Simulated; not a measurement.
# C2H6Cl2Si: a few steps of dynamics

Aim: follow C2H6Cl2Si for 30 steps with a Langevin thermostat (700 K) and see how far bonds stretch and how energy moves between motion and potential.

Program: an electronic-structure code, Gaussian basis. Level of theory: r2SCAN/6-31G*. These are calculated values, not measurements.

## Step 1: The relaxed structure

An earlier PBE0-D4 in a triple-zeta def2 set relaxation fixed the geometry.

SMILES `ClC[SiH2]CCl`, 11 atoms, charge 0, spin multiplicity 1.

Atoms are counted from 1 here; the program's logs count them from 0.

Bond lengths: Cl1–C2 1.787 Å, C2–Si3 1.880 Å, C2–H6 1.090 Å, C2–H7 1.090 Å, Si3–C4 1.880 Å, Si3–H8 1.486 Å, Si3–H9 1.486 Å, C4–Cl5 1.787 Å, C4–H10 1.090 Å, C4–H11 1.090 Å. Angles: Cl1–C2–Si3 109.2°, Cl1–C2–H6 107.6°, Cl1–C2–H7 107.5°, Si3–C2–H6 112.2°, Si3–C2–H7 111.5°, H6–C2–H7 108.7°, C2–Si3–C4 109.2°, C2–Si3–H8 109.4°, C2–Si3–H9 109.4°, C4–Si3–H8 109.4°, C4–Si3–H9 109.4°, H8–Si3–H9 110.1°, Si3–C4–Cl5 109.2°, Si3–C4–H10 111.5°, Si3–C4–H11 112.2°, Cl5–C4–H10 107.5°, Cl5–C4–H11 107.6°, H10–C4–H11 108.7°.

As a file:

```xyz
11
C2H6Cl2Si
Cl    2.4535   -0.3447   -0.0457
C     1.1495    0.2554    1.0191
Si   -0.4870   -0.4917    0.4734
C    -0.8415    0.0265   -1.2986
Cl   -0.9478    1.8088   -1.3794
H     1.4069   -0.0194    2.0421
H     1.1375    1.3427    0.9421
H    -0.4010   -1.9738    0.5473
H    -1.5751    0.0014    1.3579
H    -0.0438   -0.2853   -1.9730
H    -1.7858   -0.3768   -1.6646
```

## Step 2: Dynamics

Contents of in.yaml:

```yaml
crystal:
  periodic: [false, false, false]
  atoms:
    - {symbol: Cl, position_ang: [2.453473, -0.344658, -0.045743]}
    - {symbol: C, position_ang: [1.149521, 0.255370, 1.019095]}
    - {symbol: Si, position_ang: [-0.487006, -0.491719, 0.473369]}
    - {symbol: C, position_ang: [-0.841500, 0.026529, -1.298615]}
    - {symbol: Cl, position_ang: [-0.947754, 1.808770, -1.379439]}
    - {symbol: H, position_ang: [1.406879, -0.019412, 2.042147]}
    - {symbol: H, position_ang: [1.137497, 1.342718, 0.942067]}
    - {symbol: H, position_ang: [-0.401003, -1.973791, 0.547321]}
    - {symbol: H, position_ang: [-1.575068, 0.001351, 1.357906]}
    - {symbol: H, position_ang: [-0.043808, -0.285347, -1.973022]}
    - {symbol: H, position_ang: [-1.785828, -0.376810, -1.664587]}
basis:
  gaussian: {orbitals: "6-31G*"}
hamiltonian: {xc: {name: r2SCAN}}
md: {timestep: 0.5 fs, n_steps: 30, ensemble: nvt_langevin, temperature: 700, initial_velocities: maxwell_boltzmann, friction: 0.01, seed: 614}
```

Command:

```sh
> dft run in.yaml --threads 4 --pin off --events-out ev --progress --plain --max-ram 10444MiB
```

The log of the run:

```text
Functional definition: r2SCAN
  name "r2SCAN"
  cite "Furness, Kaplan, Ning, Perdew & Sun, J. Phys. Chem. Lett. 11, 8208 (2020) doi:10.1021/acs.jpclett.0c02405"
  cite "Furness, Kaplan, Ning, Perdew & Sun, J. Phys. Chem. Lett. 11, 9248 (2020) doi:10.1021/acs.jpclett.0c03077"
  parent r2scan
  parameter k0 = 0.174
  parameter k1 = 0.065
  parameter a1 = 4.9479
  exchange = r2scan_x(k0 = k0, k1 = k1, a1 = a1)
  correlation = r2scan_c
1258 factors; their error is unknown
mean field evaluation 1: about -35084.9014 eV, gradient 4.6e1 eV
mean field evaluation 2: about -35079.7265 eV, gradient 6.2e1 eV
mean field evaluation 4: about -35089.8408 eV, gradient 1.2e0 eV
mean field evaluation 8: about -35089.7585 eV, gradient 4.3e-2 eV
mean field -35089.75847489 eV, -1289.5248392597 hartree, gradient 4.2e-5 eV, S^2 0.000000; 0 other end points of the search recorded, 0 dependent functions left out
the calculation of the forces begins
reference -35089.75848397 eV, -1289.5248395932 hartree; 33, 33 occupied and 66, 66 virtual orbitals, 1258 factors
md step     0: t =     0.00 fs  T =   636.4 K  F+E_penalty+E_count = -35089.75847489 eV  E_kin = 0.904820 eV  (26 SCF iters)
these checks for a lower state are left out or cut short: starts, cluster_reference, orbital_swaps, neighbouring_geometries, increment
1258 factors; their error is unknown
mean field evaluation 16: about -35089.8357 eV, gradient 1.1e0 eV
mean field -35089.75354591 eV, -1289.5246581229 hartree, gradient 1.1e-5 eV, S^2 0.000000; 0 other end points of the search recorded, 0 dependent functions left out
the calculation of the forces begins
reference -35089.75355500 eV, -1289.5246584572 hartree; 33, 33 occupied and 66, 66 virtual orbitals, 1258 factors
md step     1: t =     0.50 fs  T =   626.4 K  F+E_penalty+E_count = -35089.75354591 eV  E_kin = 0.890691 eV  (30 SCF iters)
these checks for a lower state are left out or cut short: starts, cluster_reference, orbital_swaps, neighbouring_geometries, increment
1258 factors; their error is unknown
mean field -35089.73307161 eV, -1289.5239057063 hartree, gradient 1.1e-5 eV, S^2 0.000000; 0 other end points of the search recorded, 0 dependent functions left out
the calculation of the forces begins
reference -35089.73308072 eV, -1289.5239060413 hartree; 33, 33 occupied and 66, 66 virtual orbitals, 1258 factors
md step     2: t =     1.00 fs  T =   603.1 K  F+E_penalty+E_count = -35089.73307161 eV  E_kin = 0.857518 eV  (30 SCF iters)
[... from here on, the SCF cycles and remarks between the steps are left out ...]
md step     3: t =     1.50 fs  T =   608.3 K  F+E_penalty+E_count = -35089.69989384 eV  E_kin = 0.864925 eV  (30 SCF iters)
md step     4: t =     2.00 fs  T =   591.3 K  F+E_penalty+E_count = -35089.65858699 eV  E_kin = 0.840724 eV  (30 SCF iters)
md step     5: t =     2.50 fs  T =   578.8 K  F+E_penalty+E_count = -35089.61270286 eV  E_kin = 0.822976 eV  (30 SCF iters)
md step     6: t =     3.00 fs  T =   568.7 K  F+E_penalty+E_count = -35089.56462049 eV  E_kin = 0.808649 eV  (30 SCF iters)
md step     7: t =     3.50 fs  T =   523.3 K  F+E_penalty+E_count = -35089.52135187 eV  E_kin = 0.744099 eV  (30 SCF iters)
md step     8: t =     4.00 fs  T =   492.2 K  F+E_penalty+E_count = -35089.48799300 eV  E_kin = 0.699808 eV  (30 SCF iters)
md step     9: t =     4.50 fs  T =   486.1 K  F+E_penalty+E_count = -35089.46188849 eV  E_kin = 0.691168 eV  (30 SCF iters)
md step    10: t =     5.00 fs  T =   511.0 K  F+E_penalty+E_count = -35089.44134390 eV  E_kin = 0.726555 eV  (30 SCF iters)
md step    11: t =     5.50 fs  T =   518.4 K  F+E_penalty+E_count = -35089.42519696 eV  E_kin = 0.737127 eV  (31 SCF iters)
md step    12: t =     6.00 fs  T =   483.5 K  F+E_penalty+E_count = -35089.41062654 eV  E_kin = 0.687540 eV  (31 SCF iters)
md step    13: t =     6.50 fs  T =   485.2 K  F+E_penalty+E_count = -35089.39395053 eV  E_kin = 0.689902 eV  (31 SCF iters)
md step    14: t =     7.00 fs  T =   465.8 K  F+E_penalty+E_count = -35089.36954272 eV  E_kin = 0.662329 eV  (30 SCF iters)
md step    15: t =     7.50 fs  T =   472.3 K  F+E_penalty+E_count = -35089.33457668 eV  E_kin = 0.671563 eV  (30 SCF iters)
md step    16: t =     8.00 fs  T =   416.3 K  F+E_penalty+E_count = -35089.29187746 eV  E_kin = 0.591925 eV  (30 SCF iters)
md step    17: t =     8.50 fs  T =   367.5 K  F+E_penalty+E_count = -35089.25055991 eV  E_kin = 0.522571 eV  (29 SCF iters)
md step    18: t =     9.00 fs  T =   322.9 K  F+E_penalty+E_count = -35089.21631375 eV  E_kin = 0.459134 eV  (31 SCF iters)
md step    19: t =     9.50 fs  T =   321.8 K  F+E_penalty+E_count = -35089.19517616 eV  E_kin = 0.457562 eV  (31 SCF iters)
md step    20: t =    10.00 fs  T =   345.5 K  F+E_penalty+E_count = -35089.18800774 eV  E_kin = 0.491301 eV  (31 SCF iters)
md step    21: t =    10.50 fs  T =   346.8 K  F+E_penalty+E_count = -35089.18984484 eV  E_kin = 0.493155 eV  (31 SCF iters)
md step    22: t =    11.00 fs  T =   356.2 K  F+E_penalty+E_count = -35089.19922379 eV  E_kin = 0.506475 eV  (31 SCF iters)
md step    23: t =    11.50 fs  T =   376.0 K  F+E_penalty+E_count = -35089.21212927 eV  E_kin = 0.534687 eV  (31 SCF iters)
md step    24: t =    12.00 fs  T =   378.1 K  F+E_penalty+E_count = -35089.22617782 eV  E_kin = 0.537675 eV  (30 SCF iters)
md step    25: t =    12.50 fs  T =   404.1 K  F+E_penalty+E_count = -35089.24377456 eV  E_kin = 0.574572 eV  (30 SCF iters)
md step    26: t =    13.00 fs  T =   419.2 K  F+E_penalty+E_count = -35089.26778208 eV  E_kin = 0.596041 eV  (30 SCF iters)
md step    27: t =    13.50 fs  T =   463.0 K  F+E_penalty+E_count = -35089.29789971 eV  E_kin = 0.658307 eV  (31 SCF iters)
md step    28: t =    14.00 fs  T =   531.7 K  F+E_penalty+E_count = -35089.33210212 eV  E_kin = 0.756032 eV  (29 SCF iters)
md step    29: t =    14.50 fs  T =   566.9 K  F+E_penalty+E_count = -35089.36797563 eV  E_kin = 0.806115 eV  (29 SCF iters)
these checks for a lower state are left out or cut short: starts, cluster_reference, orbital_swaps, neighbouring_geometries, increment
1258 factors; their error is unknown
mean field -35089.39817095 eV, -1289.5115983340 hartree, gradient 1.2e-5 eV, S^2 0.000000; 0 other end points of the search recorded, 0 dependent functions left out
the calculation of the forces begins
reference -35089.39818027 eV, -1289.5115986766 hartree; 33, 33 occupied and 66, 66 virtual orbitals, 1258 factors
1258 factors; their error is unknown
mean field evaluation 256: about -35089.3980 eV, gradient 2.9e-1 eV
mean field -35089.39817095 eV, -1289.5115983340 hartree, gradient 1.5e-5 eV, S^2 0.000000; 1 other end points of the search recorded, 0 dependent functions left out
the calculation of the forces begins
reference -35089.39818027 eV, -1289.5115986766 hartree; 33, 33 occupied and 66, 66 virtual orbitals, 1258 factors
md step    30: t =    15.00 fs  T =   540.7 K  F+E_penalty+E_count = -35089.39817095 eV  E_kin = 0.768759 eV  (30 SCF iters)
Total energy: -35089.39818027 eV, -1289.5115986766 hartree
Atom 0 at     2.433851    -0.429815    -0.110442 Å, force    -0.344207     0.419434     0.652923 eV/Å
Atom 1 at     1.206855     0.241271     1.137222 Å, force     0.935673     0.228152     0.085661 eV/Å
Atom 2 at    -0.428764    -0.490786     0.568418 Å, force     0.360054    -0.144978    -1.915450 eV/Å
Atom 3 at    -0.834526     0.044325    -1.324664 Å, force    -0.290449     0.149752     0.644359 eV/Å
Atom 4 at    -1.010259     1.867264    -1.457203 Å, force     0.173036    -0.145647     0.094713 eV/Å
Atom 5 at     1.576790    -0.073991     2.159925 Å, force    -0.431610     0.367109    -1.088772 eV/Å
Atom 6 at     1.232171     1.357223     1.036458 Å, force     0.100279    -0.832088     0.161220 eV/Å
Atom 7 at    -0.222509    -1.958327     0.385399 Å, force    -0.216262     0.014862     0.394540 eV/Å
Atom 8 at    -1.498723    -0.114829     1.519963 Å, force    -0.246781     0.005897    -0.099918 eV/Å
Atom 9 at    -0.166407    -0.260747    -2.182874 Å, force    -0.492430     0.043701     1.247477 eV/Å
Atom 10 at    -1.867127    -0.314886    -1.504024 Å, force     0.452696    -0.106194    -0.176754 eV/Å
Dipole moment:    -0.232275    -0.238853     0.360602 e Å
```

Wall time 62 s (4 threads of Intel Xeon Platinum 8259CL at 2.50GHz, shared host).

## Step 3: Frames and traces

One row in 2; energies are counted from the first frame:

```
time (fs)  T (K)  potential (meV)  Si3–C4 (Å)
      0.0    636              0.0       1.880
      1.0    603             25.4       1.899
      2.0    591             99.9       1.917
      3.0    569            193.9       1.935
      4.0    492            270.5       1.951
      5.0    511            317.1       1.966
      6.0    484            347.8       1.980
      7.0    466            388.9       1.992
      8.0    416            466.6       2.004
      9.0    323            542.2       2.012
     10.0    346            570.5       2.018
     11.0    356            559.3       2.022
     12.0    378            532.3       2.022
     13.0    419            490.7       2.020
     14.0    532            426.4       2.015
     15.0    541            360.3       2.009
```

Positions (Å) and forces (eV/Å) at 15.0 fs:

```xyz
11

Cl    2.434   -0.430   -0.110   -0.344    0.419    0.653
C     1.207    0.241    1.137    0.936    0.228    0.086
Si   -0.429   -0.491    0.568    0.360   -0.145   -1.915
C    -0.835    0.044   -1.325   -0.290    0.150    0.644
Cl   -1.010    1.867   -1.457    0.173   -0.146    0.095
H     1.577   -0.074    2.160   -0.432    0.367   -1.089
H     1.232    1.357    1.036    0.100   -0.832    0.161
H    -0.223   -1.958    0.385   -0.216    0.015    0.395
H    -1.499   -0.115    1.520   -0.247    0.006   -0.100
H    -0.166   -0.261   -2.183   -0.492    0.044    1.247
H    -1.867   -0.315   -1.504    0.453   -0.106   -0.177
```

## Step 4: Summary of results

| quantity | value |
| --- | --- |
| length | 30 steps of 0.5 fs |
| temperature, first and last frame | 636, 541 K |
| temperature, second half | mean 414 K, from 322 to 567 K |
| swing of the potential | 570 meV |
| range of Si3–C4 | 1.880 to 2.023 Å |

**Reading.** From 636 K at the start the temperature swings between 322 and 636 K: with 11 atoms it has no steady value yet; energy flows between kinetic and potential parts, and any thermostat adds or takes heat. Si3–C4 swings most, by 0.14 Å; no bond breaks. A run of 15 fs gives no averages.
